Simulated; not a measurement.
# CH5FGeSe: a spread of methods and bases, part 2 of 2

Gaussian basis; the settings change from run to run.

### 7 r2SCAN/def2-SVPD

This run has coordinates scaled by 1.05, a grid of angular degree 47, relativity set to none.

Contents of in.yaml:

```yaml
crystal:
  periodic: [false, false, false]
  atoms:
    - {symbol: C, position_ang: [0.027765, 0.655549, -1.110640]}
    - {symbol: Ge, position_ang: [0.391262, -0.765150, 0.295335]}
    - {symbol: F, position_ang: [2.000500, -0.308899, 1.046892]}
    - {symbol: Se, position_ang: [-1.316863, -0.836417, 2.060983]}
    - {symbol: H, position_ang: [-0.956741, 0.431976, -1.650264]}
    - {symbol: H, position_ang: [-0.041802, 1.681950, -0.608572]}
    - {symbol: H, position_ang: [0.885793, 0.668464, -1.869083]}
    - {symbol: H, position_ang: [0.578584, -2.273754, -0.241485]}
    - {symbol: H, position_ang: [-1.475573, 0.697771, 2.058878]}
basis:
  gaussian: {orbitals: def2-SVPD, final_grid: {core_spheres: 20, valence_spheres: 16, degree: 47}}
hamiltonian: {xc: {name: r2SCAN}, pseudopotentials: {relativity: none}}
```

The run is started by

```bash
> dft run in.yaml --threads 4 --pin off --events-out ev --progress --plain --max-ram 10444MiB
```

Log:

```text
Functional definition: r2SCAN
  name "r2SCAN"
  cite "Furness, Kaplan, Ning, Perdew & Sun, J. Phys. Chem. Lett. 11, 8208 (2020) doi:10.1021/acs.jpclett.0c02405"
  cite "Furness, Kaplan, Ning, Perdew & Sun, J. Phys. Chem. Lett. 11, 9248 (2020) doi:10.1021/acs.jpclett.0c03077"
  parent r2scan
  parameter k0 = 0.174
  parameter k1 = 0.065
  parameter a1 = 4.9479
  exchange = r2scan_x(k0 = k0, k1 = k1, a1 = a1)
  correlation = r2scan_c
1534 factors; their error is unknown
mean field evaluation 1: about -125678.5265 eV, gradient 5.8e1 eV
mean field evaluation 2: about -125660.3877 eV, gradient 1.1e2 eV
mean field evaluation 4: about -125685.1320 eV, gradient 6.8e0 eV
mean field evaluation 8: about -125685.2364 eV, gradient 1.4e-1 eV
mean field evaluation 16: about -125685.1932 eV, gradient 1.4e-4 eV
mean field -125685.19318982 eV, -4618.8456572423 hartree, gradient 2.5e-5 eV, S^2 0.000000; 0 other end points of the search recorded, 0 dependent functions left out
reference -125685.19321212 eV, -4618.8456580617 hartree; 43, 43 occupied and 119, 119 virtual orbitals, 1534 factors
Total energy: -125685.19321212 eV, -4618.8456580617 hartree
```

Wall time 5.5 s (4 threads of Arm Neoverse V1, shared host).

### 8 SVWN5/6-31G*

Set apart from the defaults: unrestricted orbitals, a grid of angular degree 23, finite nuclei, a point charge of -1.00 e beside it.

Contents of in.yaml:

```yaml
crystal:
  periodic: [false, false, false]
  atoms:
    - {symbol: C, position_ang: [0.026442, 0.624333, -1.057753]}
    - {symbol: Ge, position_ang: [0.372631, -0.728714, 0.281272]}
    - {symbol: F, position_ang: [1.905238, -0.294190, 0.997040]}
    - {symbol: Se, position_ang: [-1.254155, -0.796588, 1.962841]}
    - {symbol: H, position_ang: [-0.911182, 0.411406, -1.571680]}
    - {symbol: H, position_ang: [-0.039811, 1.601857, -0.579592]}
    - {symbol: H, position_ang: [0.843612, 0.636632, -1.780079]}
    - {symbol: H, position_ang: [0.551032, -2.165480, -0.229985]}
    - {symbol: H, position_ang: [-1.405307, 0.664544, 1.960837]}
basis:
  gaussian: {orbitals: "6-31G*", final_grid: {core_spheres: 8, valence_spheres: 7, degree: 23}, nuclear_model: gaussian, point_charges: [{charge: -1.00, position_ang: [4.506, 0.754, -0.980]}]}
magnetization: {spin_polarized: true, initial_magnetization: 0}
hamiltonian: {xc: {name: SVWN5}}
```

The command is unchanged.

Log:

```text
Functional definition: SVWN5
  name "SVWN5"
  cite "Dirac, Proc. Camb. Phil. Soc. 26, 376 (1930) doi:10.1017/S0305004100016108"
  cite "Slater, Phys. Rev. 81, 385 (1951) doi:10.1103/PhysRev.81.385"
  cite "Vosko, Wilk & Nusair, Can. J. Phys. 58, 1200 (1980) doi:10.1139/p80-159"
  exchange = slater_x
  correlation = vwn5_c
1250 factors; their error is unknown
mean field evaluation 1: about -125475.7463 eV, gradient 4.3e1 eV
mean field evaluation 2: about -125462.1571 eV, gradient 7.0e1 eV
mean field evaluation 4: about -125482.7263 eV, gradient 6.2e0 eV
mean field evaluation 8: about -125482.8018 eV, gradient 2.2e-1 eV
mean field evaluation 16: about -125482.8019 eV, gradient 7.7e-6 eV
mean field -125482.80188348 eV, -4611.4079139197 hartree, gradient 7.7e-6 eV, S^2 0.000000; 0 other end points of the search recorded, 0 dependent functions left out
reference -125482.80192048 eV, -4611.4079152796 hartree; 43, 43 occupied and 67, 67 virtual orbitals, 1250 factors
Total energy: -125482.80192048 eV, -4611.4079152796 hartree
```

Run time: 0.75 s. Hardware: 4 threads of Arm Neoverse V1, shared host.

⟨S²⟩ 0.000.

### 9 PBE-QIDH/pcseg-2

Options: coordinates scaled by 0.96.

Contents of in.yaml:

```yaml
crystal:
  periodic: [false, false, false]
  atoms:
    - {symbol: C, position_ang: [0.025385, 0.599359, -1.015443]}
    - {symbol: Ge, position_ang: [0.357725, -0.699566, 0.270021]}
    - {symbol: F, position_ang: [1.829029, -0.282422, 0.957159]}
    - {symbol: Se, position_ang: [-1.203989, -0.764724, 1.884328]}
    - {symbol: H, position_ang: [-0.874735, 0.394950, -1.508813]}
    - {symbol: H, position_ang: [-0.038219, 1.537783, -0.556408]}
    - {symbol: H, position_ang: [0.809868, 0.611167, -1.708876]}
    - {symbol: H, position_ang: [0.528991, -2.078860, -0.220786]}
    - {symbol: H, position_ang: [-1.349095, 0.637962, 1.882403]}
basis:
  gaussian: {orbitals: pcseg-2}
hamiltonian: {xc: {name: PBE-QIDH}}
output: {forces: true}
```

The command is unchanged.

Log (excerpt; [...] marks lines left out):

```text
Functional definition: PBE-QIDH
  name "PBE-QIDH"
  cite "Brémond, Sancho-García, Pérez-Jiménez & Adamo, J. Chem. Phys. 141, 031101 (2014) doi:10.1063/1.4890314"
  cite "Perdew, Burke & Ernzerhof, Phys. Rev. Lett. 77, 3865 (1996) doi:10.1103/PhysRevLett.77.3865"
[...]
1331 factors; integrals over basis functions are off by at most 1.0e-3 eV
[...]
mean field -125661.56585629 eV, -4617.9773687501 hartree, gradient 4.4e-6 eV, S^2 0.000000; 0 other end points of the search recorded, 0 dependent functions left out
20 core orbitals not correlated: weight in the atoms' cores, before any rotation towards them, 1.000 or more for the frozen orbitals, at most 0.000 for the correlated occupied ones
reference -125661.56587055 eV, -4617.9773692741 hartree; 23, 23 occupied and 173, 173 virtual orbitals, 1331 factors
second order -25.59588015 eV of doubles, -0.00000000 eV of singles
[...]
Total energy: -125670.09783060 eV, -4618.2909130227 hartree
Atom 0 at     0.025385     0.599359    -1.015443 Å, force    -0.013106    -0.142326     0.053799 eV/Å
Atom 1 at     0.357725    -0.699566     0.270021 Å, force    -0.621650    -0.516018    -0.290286 eV/Å
Atom 2 at     1.829029    -0.282422     0.957159 Å, force     1.736685     0.484271     0.808265 eV/Å
Atom 3 at    -1.203989    -0.764724     1.884328 Å, force    -0.768271    -1.247791     0.905227 eV/Å
Atom 4 at    -0.874735     0.394950    -1.508813 Å, force    -1.268962    -0.236397    -0.738535 eV/Å
Atom 5 at    -0.038219     1.537783    -0.556408 Å, force    -0.100608     1.358148     0.618892 eV/Å
Atom 6 at     0.809868     0.611167    -1.708876 Å, force     1.090119     0.054218    -1.011910 eV/Å
Atom 7 at     0.528991    -2.078860    -0.220786 Å, force     0.102103    -0.982102    -0.374785 eV/Å
Atom 8 at    -1.349095     0.637962     1.882403 Å, force    -0.156311     1.227999     0.029332 eV/Å
Dipole moment:    -0.269395     0.155946    -0.403739 e Å
```

It took 17 s on 4 threads of Arm Neoverse V1, shared host; peak memory 0.71 GiB.

Largest force 1.976 eV/Å, dipole 2.45 D.

### 10 r2SCAN/def2-mTZVP

Set apart from the defaults: charge -1, multiplicity 2, density fitting with cc-pVTZ-jkfit, high accuracy.

Contents of in.yaml:

```yaml
crystal:
  periodic: [false, false, false]
  atoms:
    - {symbol: C, position_ang: [0.026442, 0.624333, -1.057753]}
    - {symbol: Ge, position_ang: [0.372631, -0.728714, 0.281272]}
    - {symbol: F, position_ang: [1.905238, -0.294190, 0.997040]}
    - {symbol: Se, position_ang: [-1.254155, -0.796588, 1.962841]}
    - {symbol: H, position_ang: [-0.911182, 0.411406, -1.571680]}
    - {symbol: H, position_ang: [-0.039811, 1.601857, -0.579592]}
    - {symbol: H, position_ang: [0.843612, 0.636632, -1.780079]}
    - {symbol: H, position_ang: [0.551032, -2.165480, -0.229985]}
    - {symbol: H, position_ang: [-1.405307, 0.664544, 1.960837]}
basis:
  gaussian: {orbitals: def2-mTZVP, fitting: {mean_field: cc-pVTZ-jkfit}}
total_charge: -1
magnetization: {spin_polarized: true, initial_magnetization: 1}
hamiltonian: {xc: {name: r2SCAN}}
accuracy: high
output: {forces: true}
```

Same command.

Log (excerpt; [...] marks lines left out):

```text
Functional definition: r2SCAN
  name "r2SCAN"
  cite "Furness, Kaplan, Ning, Perdew & Sun, J. Phys. Chem. Lett. 11, 8208 (2020) doi:10.1021/acs.jpclett.0c02405"
  cite "Furness, Kaplan, Ning, Perdew & Sun, J. Phys. Chem. Lett. 11, 9248 (2020) doi:10.1021/acs.jpclett.0c03077"
  parent r2scan
[...]
722 factors; integrals over basis functions are off by at most 1.2e-1 eV
[...]
mean field -125702.71230203 eV, -4619.4894727410 hartree, gradient 7.2e-8 eV, S^2 0.753132; 8 other end points of the search recorded, 0 dependent functions left out
[...]
reference -125702.71230487 eV, -4619.4894728454 hartree; 44, 43 occupied and 81, 82 virtual orbitals, 722 factors
Total energy: -125702.71230487 eV, -4619.4894728454 hartree
Atom 0 at     0.026442     0.624333    -1.057753 Å, force     0.282088     0.609657    -1.086827 eV/Å
Atom 1 at     0.372631    -0.728714     0.281272 Å, force    -1.163742     0.116830     0.572786 eV/Å
Atom 2 at     1.905238    -0.294190     0.997040 Å, force     1.725295     0.395639     0.254553 eV/Å
Atom 3 at    -1.254155    -0.796588     1.962841 Å, force    -1.124384    -3.438379     1.383336 eV/Å
Atom 4 at    -0.911182     0.411406    -1.571680 Å, force    -0.044444     0.037761    -0.062051 eV/Å
Atom 5 at    -0.039811     1.601857    -0.579592 Å, force    -0.069820     0.046860     0.074732 eV/Å
Atom 6 at     0.843612     0.636632    -1.780079 Å, force     0.031428     0.209397    -0.275011 eV/Å
Atom 7 at     0.551032    -2.165480    -0.229985 Å, force     0.119263    -0.622581    -0.293159 eV/Å
Atom 8 at    -1.405307     0.664544     1.960837 Å, force     0.244317     2.644816    -0.568359 eV/Å
Dipole moment:     0.180185     0.131932    -0.642893 e Å
```

Run time: 28 s. Hardware: 4 threads of Arm Neoverse V1, shared host; peak memory 0.48 GiB.

Largest force 3.873 eV/Å, ⟨S²⟩ 0.753.

### 11 All runs side by side

```tsv
level	charge	multiplicity	geometry	functions	energy (eV)	time
B2GP-PLYP/def2-SVPD	0	1	relaxed	162	-125654.753	14 s
BLYP/def2-mTZVPP	-1	2	shaken	140	-125704.619	3.5 s
B97/STO-3G	0	3	relaxed	51	-124262.240	7 s
MP2/aug-pcseg-2	0	1	relaxed	325	-125619.840	36 s
wPBEh/cc-pVDZ	1	2	relaxed	107	-125675.202	9.5 s
r2SCAN/def2-SVPD	0	1	scaled	162	-125685.193	5.5 s
SVWN5/6-31G*	0	1	relaxed, point charge	110	-125482.802	0.75 s
PBE-QIDH/pcseg-2	0	1	scaled	216	-125670.098	17 s
r2SCAN/def2-mTZVP	-1	2	relaxed	125	-125702.712	28 s
```

### 12 Outcome

This closing draws on all 2 parts.

| quantity | value |
| --- | --- |
| runs | 9 |
| quickest | SVWN5/6-31G*, 0.75 s |
| slowest | MP2/aug-pcseg-2, 36 s |
| spread of total energies, same state and geometry | 34.9 eV |

**Reading.** MP2/aug-pcseg-2 took 48 times as long as SVWN5/6-31G*. The jobs differ in tasks and options as well as level. At the PBE0-D4/def2-TZVP geometry and in the same state, the sound runs without point charges leave forces up to 0.34 eV/Å (MP2/aug-pcseg-2), against 2.0 eV/Å where the atoms were moved.
